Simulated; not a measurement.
**C: energies, forces and stress near the listed structure**

A set of self-consistent runs on C under further strains and shifts, swapped elements, distortions that keep the symmetry, to map its energy surface near the listed cell.

Computed with an electronic-structure code (DFT PBE, scalar-relativistic, plane waves, PAW, unless a step's input says otherwise).

1 further run of the same task is left out (set aside as unsound or not needed).

### Step 1. The starting structure

The structure is cubic, space group Fd-3m (No. 227). The conventional cell has a = 3.567 Å, b = 3.567 Å, c = 3.567 Å, α = 90.00°, β = 90.00°, γ = 90.00°. C (site symmetry -43m) is surrounded by 4 C at 1.54 Å.

Structure file:

```cif
data_structure
_symmetry_space_group_name_H-M 'P 1'
_symmetry_Int_Tables_number 1
_cell_length_a 2.5221
_cell_length_b 2.5221
_cell_length_c 2.5221
_cell_angle_alpha 60.000
_cell_angle_beta 60.000
_cell_angle_gamma 60.000
_cell_volume 11.34
loop_
_atom_site_label
_atom_site_type_symbol
_atom_site_fract_x
_atom_site_fract_y
_atom_site_fract_z
_atom_site_occupancy
C1 C 0.50000 0.50000 0.50000 1
C2 C 0.75000 0.75000 0.75000 1
```

The structure comes from the Crystallography Open Database.

### Step 2. A change within the space group

Against the listed cell: strain xx, yy, zz, yz, xz, xy = +2.5, +2.5, +2.5, +0.0, +0.0, +0.0 %.

Input file input.yaml:

```yaml
crystal:
  lattice:
    - [0.0, 1.828555688, 1.828555688]
    - [1.828555688, 0.0, 1.828555688]
    - [1.828555688, 1.828555688, 0.0]
  atoms:
    - { symbol: C, position: [0.5, 0.5, 0.5] }
    - { symbol: C, position: [0.75, 0.75, 0.75] }
basis:
  ecutwfc: 420
kpoints:
  mp_grid: { grid: [12, 12, 12] }
hamiltonian:
  xc: pbe
scf:
  occupations: { method: gaussian, width: 0.02 }
output:
  forces: true
  stress: true
  eigenvalues: true
  populations: true
```

Launch:

```bash
dft run input.yaml --threads 1 --pin off --max-ram 1331MiB --backend cpu --events-out ev --progress --plain --runs-dir out
```

The program printed (excerpt; [...] marks lines left out):

```text
Warning: RAYON_NUM_THREADS=1 ignored (pool sized by the plan → 1); use --threads N
[...]
Pseudopotentials: kind: paw
Pseudopotential: C, paw, valence charge 4, recommended cutoff 420 eV (normal), C.paw
Functional definition: PBE
[...]
Crystal: 2 atoms, lattice volume = 12.228 Å³
Basis set: ecut = 420 eV, 259 PW (Γ), exchange–correlation on 36×36×36 points (8 copies of the dense FFT grid, shifted against one another)
Bands: 8, of which v1, the nominal top of the filled ones, is band 4 counted from 1 (3 counted from 0)
Symmetry: 48 space group operations
Space group: Fd-3m (ITA 227), of the structure as read, at distance tolerance 2.3e-5 Å
k-points: 72 of 1728
[...]
SCF iter   1: F=—  HF=-501.541360 eV  |F-HF|=—  |Δ(HF+E_count)|=         —  Δρ=2.63e-3  dr2=5.06e-4  ethr=1.77e-3  ⟨swp⟩=5.1  Hψ=3753  notcnv=0
[...]
SCF iter   6: F=-501.541244 eV  HF=-501.541244 eV  |F-HF|=1.08e-12  |Δ(HF+E_count)|=  2.27e-10  Δρ=9.99e-8  dr2=2.20e-13  ethr=2.32e-12  ⟨swp⟩=1.0  Hψ=1737  notcnv=0
[...]
SCF converged after 6 iterations
Free energy (F): -501.541244 eV
[...]
E sigma→0 (E₀):  -501.541244 eV
Fermi energy:    13.995858 eV
[...]
--- Forces (eV/Å), atoms counted from 1 ---
  atom   1  C     -0.00000000     0.00000000     0.00000000
  atom   2  C      0.00000000     0.00000000     0.00000000
[...]
--- Stress (GPa, compression-positive) ---
      -26.912297      -0.000000       0.000000
       -0.000000     -26.912297      -0.000000
        0.000000      -0.000000     -26.912297
  P = ⅓ Tr σ = -26.9123 GPa (-269.123 kbar)
--- Band table (eV; the first three rows and the last of 72) ---
  k-point 0: bands = ["-8.4946", "11.9978", "11.9978", "11.9978", "17.3895", "17.3895", "17.3895", "23.6119"]
[...]
--- Löwdin populations: 2 sites ---
  site symbol       q [e]
     0      C      3.9860
     1      C      3.9860
  spilling = 0.003512 (of n_electrons = 8.000000)
```

It took 2.6 s on 1 thread of an x86-64 CPU, shared host; peak memory 0.28 GiB.

By site:

```csv
atom,Löwdin electrons
C1,3.99
C2,3.99
```

### Step 3. A change within a subgroup

What differs from the listed cell: strain xx, yy, zz, yz, xz, xy = +3.5, +3.5, -2.5, +0.0, +0.0, +0.0 %.

Edit input.yaml of step 2 so:

```diff
@@ -2,5 +2,5 @@
   lattice:
-    - [0.0, 1.828555688, 1.828555688]
-    - [1.828555688, 0.0, 1.828555688]
-    - [1.828555688, 1.828555688, 0.0]
+    - [0.0, 1.845159142, 1.738155142]
+    - [1.845159142, 0.0, 1.738155142]
+    - [1.845159142, 1.845159142, 0.0]
   atoms:
@@ -20,2 +20 @@
   eigenvalues: true
-  populations: true
```

Launch:

```bash
dft run input.yaml --threads 1 --pin off --max-ram 1331MiB --backend cpu --events-out ev --progress --plain --runs-dir out
```

The program printed (excerpt; [...] marks lines left out):

```text
Warning: RAYON_NUM_THREADS=1 ignored (pool sized by the plan → 1); use --threads N
[...]
[... 3 set-up lines as earlier in the session ...]
[...]
Crystal: 2 atoms, lattice volume = 11.835 Å³
Basis set: ecut = 420 eV, 225 PW (Γ), exchange–correlation on 36×36×36 points (8 copies of the dense FFT grid, shifted against one another)
Bands: 8, of which v1, the nominal top of the filled ones, is band 4 counted from 1 (3 counted from 0)
Symmetry: 16 space group operations
Space group: I41/amd (ITA 141), of the structure as read, at distance tolerance 2.3e-5 Å
k-points: 163 of 1728
[...]
SCF iter   1: F=—  HF=-501.518718 eV  |F-HF|=—  |Δ(HF+E_count)|=         —  Δρ=2.33e-3  dr2=3.20e-4  ethr=1.77e-3  ⟨swp⟩=5.2  Hψ=8541  notcnv=0
[...]
SCF iter   6: F=-501.518722 eV  HF=-501.518722 eV  |F-HF|=1.76e-12  |Δ(HF+E_count)|=  1.56e-10  Δρ=2.96e-7  dr2=6.62e-12  ethr=1.15e-12  ⟨swp⟩=1.0  Hψ=3903  notcnv=0
[...]
SCF converged after 6 iterations
Free energy (F): -501.518722 eV
[...]
E sigma→0 (E₀):  -501.518722 eV
Fermi energy:    14.432264 eV
[...]
--- Forces (eV/Å), atoms counted from 1 ---
  atom   1  C      0.00000000     0.00000000     0.00000000
  atom   2  C      0.00000000     0.00000000     0.00000000
[...]
--- Stress (GPa, compression-positive) ---
      -31.957425       0.000000       0.000000
        0.000000     -31.957425       0.000000
        0.000000       0.000000      17.847439
  P = ⅓ Tr σ = -15.3558 GPa (-153.558 kbar)
--- Band table (eV; the first three rows and the last of 163) ---
  k-point 0: bands = ["-8.3479", "12.2934", "12.2934", "13.1176", "17.5977", "18.3210", "18.3210", "24.8401"]
[...]
```

Wall time 3.6 s (1 thread of an x86-64 CPU, shared host); peak memory 0.29 GiB.

### Step 4. Substitution of an element, cell strained: C → Sn, first probe

What differs from the listed cell: Sn takes all sites of C, and lengths are scaled by 1.497 as a first guess of the size; strain xx, yy, zz, yz, xz, xy = +1.0, +1.0, +1.0, +0.0, +0.0, +0.0 %.

Input file input.yaml:

```yaml
crystal:
  lattice:
    - [0.0, 2.6977251041, 2.6977251041]
    - [2.6977251041, 0.0, 2.6977251041]
    - [2.6977251041, 2.6977251041, 0.0]
  atoms:
    - { symbol: Sn, position: [0.5, 0.5, 0.5] }
    - { symbol: Sn, position: [0.75, 0.75, 0.75] }
basis:
  ecutwfc: 420
kpoints:
  mp_grid: { grid: [6, 6, 6] }
hamiltonian:
  xc: pbe
scf:
  occupations: { method: gaussian, width: 0.1 }
output:
  forces: true
  stress: true
  eigenvalues: true
```

Launch:

```bash
dft run input.yaml --threads 1 --pin off --max-ram 1331MiB --backend cpu --events-out ev --progress --plain --runs-dir out
```

The program printed (excerpt; [...] marks lines left out):

```text
[...]
SCF converged after 6 iterations
Free energy (F): -12042.401745 eV
[...]
E sigma→0 (E₀):  -12042.400521 eV
Entropy (-TS):   -0.002447 eV (-1.224 meV/atom)
Fermi energy:    17.141271 eV
[...]
--- Forces (eV/Å), atoms counted from 1 ---
  atom   1  Sn     0.00000000     0.00000000     0.00000000
  atom   2  Sn     0.00000000    -0.00000000    -0.00000000
[...]
--- Stress (GPa, compression-positive) ---
      100.863297      -0.000000       0.000000
        0.000000     100.863297       0.000000
       -0.000000      -0.000000     100.863297
  P = ⅓ Tr σ = 100.8633 GPa (1008.633 kbar)
--- Band table (eV; the first three rows and the last of 16) ---
  k-point 0: bands = ["-6.7858", "-6.7858", "-6.7858", "-6.6217", "-6.6217", "-5.4388", "-5.4388", "-5.4388", "-5.2156", "-5.2156", "1.7044", "17.7899", "17.7899", "17.7899", "19.4502", "19.4502", "19.4502", "21.0281"]
[...]
```

Wall time 3.1 s (1 thread of an x86-64 CPU, shared host); peak memory 0.3 GiB.

### Step 5. Substitution of an element, cell strained: C → Sn

Edit input.yaml of step 4 so:

```diff
@@ -11,3 +11,3 @@
 kpoints:
-  mp_grid: { grid: [6, 6, 6] }
+  mp_grid: { grid: [14, 14, 14] }
 hamiltonian:
@@ -20 +20,2 @@
   eigenvalues: true
+  populations: true
```

Launch:

```bash
dft run input.yaml --threads 1 --pin off --max-ram 1331MiB --backend cpu --events-out ev --progress --plain --runs-dir out
```

The program printed (excerpt; [...] marks lines left out):

```text
Warning: RAYON_NUM_THREADS=1 ignored (pool sized by the plan → 1); use --threads N
[...]
[... 1 set-up line as earlier in the session ...]
Pseudopotential: Sn, paw, valence charge 14, recommended cutoff 420 eV (normal), Sn.paw
[... 1 set-up line as earlier in the session ...]
[...]
Crystal: 2 atoms, lattice volume = 39.267 Å³
Basis set: ecut = 420 eV, 749 PW (Γ), exchange–correlation on 54×54×54 points (8 copies of the dense FFT grid, shifted against one another)
Bands: 18, of which v1, the nominal top of the filled ones, is band 14 counted from 1 (13 counted from 0)
[... 1 set-up line as earlier in the session ...]
Space group: Fd-3m (ITA 227), of the structure as read, at distance tolerance 3.4e-5 Å
k-points: 104 of 2744
[...]
SCF iter   1: F=—  HF=-12042.434382 eV  |F-HF|=—  |Δ(HF+E_count)|=         —  Δρ=2.65e-3  dr2=4.07e-3  ethr=1.77e-3  ⟨swp⟩=5.6  Hψ=9608  notcnv=0
[...]
SCF iter   6: F=-12042.434087 eV  HF=-12042.434087 eV  |F-HF|=6.28e-8  |Δ(HF+E_count)|=   2.02e-7  Δρ=8.67e-6  dr2=1.68e-8  ethr=3.57e-10  ⟨swp⟩=7.0  Hψ=8936  notcnv=0
[...]
SCF converged after 6 iterations
Free energy (F): -12042.434087 eV
[...]
E sigma→0 (E₀):  -12042.433453 eV
Entropy (-TS):   -0.001269 eV (-0.634 meV/atom)
Fermi energy:    17.239984 eV
[...]
--- Forces (eV/Å), atoms counted from 1 ---
  atom   1  Sn     0.00000000    -0.00000000     0.00000000
  atom   2  Sn    -0.00000000     0.00000000     0.00000000
[...]
--- Stress (GPa, compression-positive) ---
      100.801440       0.000000      -0.000000
        0.000000     100.801440       0.000000
        0.000000       0.000000     100.801440
  P = ⅓ Tr σ = 100.8014 GPa (1008.014 kbar)
--- Band table (eV; the first three rows and the last of 104) ---
  k-point 0: bands = ["-6.7940", "-6.7940", "-6.7940", "-6.6295", "-6.6295", "-5.4466", "-5.4466", "-5.4466", "-5.2236", "-5.2236", "1.6996", "17.7844", "17.7844", "17.7844", "19.4480", "19.4480", "19.4480", "21.0225"]
[...]
--- Löwdin populations: 2 sites ---
  site symbol       q [e]
     0     Sn     13.9518
     1     Sn     13.9518
  spilling = 0.003444 (of n_electrons = 28.000000)
```

It took 11 s on 1 thread of an x86-64 CPU, shared host; peak memory 0.36 GiB.

Site by site:

```csv
atom,Löwdin electrons
Sn1,13.95
Sn2,13.95
```

### Step 6. One element swapped, cell strained: C → Pb, first probe

What differs from the listed cell: Pb takes all sites of C, and lengths are scaled by 1.553 as a first guess of the size; strain xx, yy, zz, yz, xz, xy = +1.3, +1.3, +1.3, +0.0, +0.0, +0.0 %.

Input file input.yaml:

```yaml
crystal:
  lattice:
    - [0.0, 2.8048212308, 2.8048212308]
    - [2.8048212308, 0.0, 2.8048212308]
    - [2.8048212308, 2.8048212308, 0.0]
  atoms:
    - { symbol: Pb, position: [0.5, 0.5, 0.5] }
    - { symbol: Pb, position: [0.75, 0.75, 0.75] }
basis:
  ecutwfc: 420
kpoints:
  mp_grid: { grid: [6, 6, 6] }
hamiltonian:
  xc: pbe
scf:
  occupations: { method: gaussian, width: 0.1 }
output:
  forces: true
  stress: true
  eigenvalues: true
```

Launch:

```bash
dft run input.yaml --threads 1 --pin off --max-ram 1331MiB --backend cpu --events-out ev --progress --plain --runs-dir out
```

The program printed (excerpt; [...] marks lines left out):

```text
Warning: RAYON_NUM_THREADS=1 ignored (pool sized by the plan → 1); use --threads N
[...]
[... 1 set-up line as earlier in the session ...]
Pseudopotential: Pb, paw, valence charge 14, recommended cutoff 420 eV (normal), Pb.paw
[... 1 set-up line as earlier in the session ...]
[...]
Crystal: 2 atoms, lattice volume = 44.131 Å³
Basis set: ecut = 420 eV, 869 PW (Γ), exchange–correlation on 54×54×54 points (8 copies of the dense FFT grid, shifted against one another)
Bands: 18, of which v1, the nominal top of the filled ones, is band 14 counted from 1 (13 counted from 0)
[... 1 set-up line as earlier in the session ...]
Space group: Fd-3m (ITA 227), of the structure as read, at distance tolerance 3.5e-5 Å
k-points: 16 of 216
[...]
SCF iter   1: F=—  HF=-23805.696522 eV  |F-HF|=—  |Δ(HF+E_count)|=         —  Δρ=4.92e-3  dr2=1.60e-2  ethr=1.77e-3  ⟨swp⟩=7.2  Hψ=1758  notcnv=0
[...]
SCF iter   6: F=-23805.694631 eV  HF=-23805.694631 eV  |F-HF|=1.86e-10  |Δ(HF+E_count)|=   1.94e-9  Δρ=1.03e-6  dr2=1.67e-10  ethr=2.19e-11  ⟨swp⟩=6.1  Hψ=1684  notcnv=0
[...]
SCF converged after 6 iterations
Free energy (F): -23805.694631 eV
[...]
E sigma→0 (E₀):  -23805.693335 eV
Entropy (-TS):   -0.002591 eV (-1.295 meV/atom)
Fermi energy:    17.518706 eV
[...]
--- Forces (eV/Å), atoms counted from 1 ---
  atom   1  Pb    -0.00000000    -0.00000000     0.00000000
  atom   2  Pb    -0.00000000     0.00000000     0.00000000
[...]
--- Stress (GPa, compression-positive) ---
       93.709789      -0.000000      -0.000000
        0.000000      93.709789      -0.000000
        0.000000       0.000000      93.709789
  P = ⅓ Tr σ = 93.7098 GPa (937.098 kbar)
--- Band table (eV; the first three rows and the last of 16) ---
  k-point 0: bands = ["-2.8843", "-2.8843", "-2.8843", "-2.6824", "-2.6824", "-0.9675", "-0.9675", "-0.9675", "-0.5322", "-0.5322", "0.7353", "17.5669", "18.4515", "18.4515", "18.4515", "20.1413", "20.1413", "20.1413"]
[...]
```

It took 2.6 s on 1 thread of an x86-64 CPU, shared host; peak memory 0.3 GiB.

(Part 1 of 2 ends here.)
